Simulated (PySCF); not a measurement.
# CsCl: from the state search to spectroscopic constants

Aim: find the lowest electronic state of CsCl, scan its bond at several levels of theory, and get bond length, wavenumber and dissociation energy from each curve.

The runs use PySCF 2.14.0; Cs def2-TZVPP with ECP46, Cl def2-TZVPP, scalar-relativistic core potentials.

## Step 1: The job

A driver script around PySCF takes these settings:

| Item | Value |
| --- | --- |
| atoms | Cs, Cl |
| charge | 0 |
| basis | Cs def2-TZVPP with ECP46, Cl def2-TZVPP |
| Hamiltonian | scalar-relativistic core potentials |
| basis functions | 78 |
| electrons treated | 26 |
| masses in u | 132.9054, 34.9689 |
| levels | PBE0, PBE, r²SCAN, PW91, LDA, r²SCAN0, revPBE, CAM-B3LYP, HF, MP2, SCS-MP2, CCSD, CCSD(T) |
| grid | 80 radial by 434 angular points |
| occupations | held fixed by the projection of orbital angular momentum |
| dissociation limit | Cs + Cl, each in its ground configuration |
| starting distance in angstrom | 3.175 |
| values of 2S to try | 0, 2 |

Run with:

```
$ OMP_NUM_THREADS=1 python dia.py task.json out
```

After this run come: First curve: PBE0; Higher solutions at PBE0; PBE; r²SCAN; PW91; LDA (local density); r²SCAN0 (hybrid meta-GGA); revPBE; CAM-B3LYP (range-separated hybrid); RHF (mean field); Correlated methods on the Hartree–Fock reference.

**Question.** What will these runs give? Wanted: for each run, Re; ωe; De; μ.

As calculated:

Lowest PBE0 solution found, without spin–orbit coupling: ¹Σ⁺ (singlet), closed shell. The other levels ran on it alone.

| level | Re (Å) | ωe (cm⁻¹) | De (eV) | μ (D) |
| --- | --- | --- | --- | --- |
| RHF | 3.017 | 198.2 | 3.31 | -11.51 |
| RHF-MP2 | 2.937 | 208.9 | 4.33 | n/a |
| RHF-SCS-MP2 | 2.954 | 205.9 | 4.25 | n/a |
| RHF-CCSD | 2.957 | 205.4 | 4.10 | n/a |
| RHF-CCSD(T) | 2.950 | 206.5 | 4.16 | n/a |
| LDA | 2.857 | 228.5 | 4.80 | -9.37 |
| PBE | 2.912 | 212.5 | 4.41 | -9.76 |
| revPBE | 2.935 | 205.3 | 4.29 | -9.93 |
| PW91 | 2.911 | 213.2 | 4.45 | -9.73 |
| r²SCAN | 2.929 | 213.1 | 4.53 | -10.30 |
| PBE0 | 2.910 | 215.0 | 4.38 | -10.17 |
| r²SCAN0 | 2.924 | 214.5 | 4.43 | -10.47 |
| CAM-B3LYP | 2.939 | 211.7 | 4.35 | -10.52 |
| measured | 2.906272 | 214.17 | n/a | n/a |

De is counted to Cs + Cl in their ground configurations. A positive dipole means Cs(−)Cl(+).

Measured values: Huber and Herzberg, Constants of Diatomic Molecules, 1979.

Differences from the measured constants:

| level | Re (mÅ) | ωe (%) |
| --- | --- | --- |
| RHF | +111 | -7.4 |
| RHF-MP2 | +30 | -2.5 |
| RHF-SCS-MP2 | +47 | -3.9 |
| RHF-CCSD | +51 | -4.1 |
| RHF-CCSD(T) | +43 | -3.6 |
| LDA | -49 | +6.7 |
| PBE | +6 | -0.8 |
| revPBE | +29 | -4.1 |
| PW91 | +5 | -0.4 |
| r²SCAN | +23 | -0.5 |
| PBE0 | +4 | +0.4 |
| r²SCAN0 | +18 | +0.2 |
| CAM-B3LYP | +32 | -1.1 |

Judged by the measured constants: best bond length PBE0 (+4 mÅ), worst RHF (+111 mÅ); best wavenumber r²SCAN0 (+0.2 %), worst RHF (-7.4 %). Of the levels with a De here, RHF gives the least (3.31 eV) and LDA the most (4.80 eV).

Correlated steps freeze 5 core orbitals. Spin–orbit coupling is left out, which matters for elements this heavy, above all for dissociation energies.

**Sources of the measured values.**

Huber and Herzberg, Constants of Diatomic Molecules, 1979 reports, for the gas: bond length Re 2.90627 Å; harmonic wavenumber ωe 214.17 cm⁻¹.
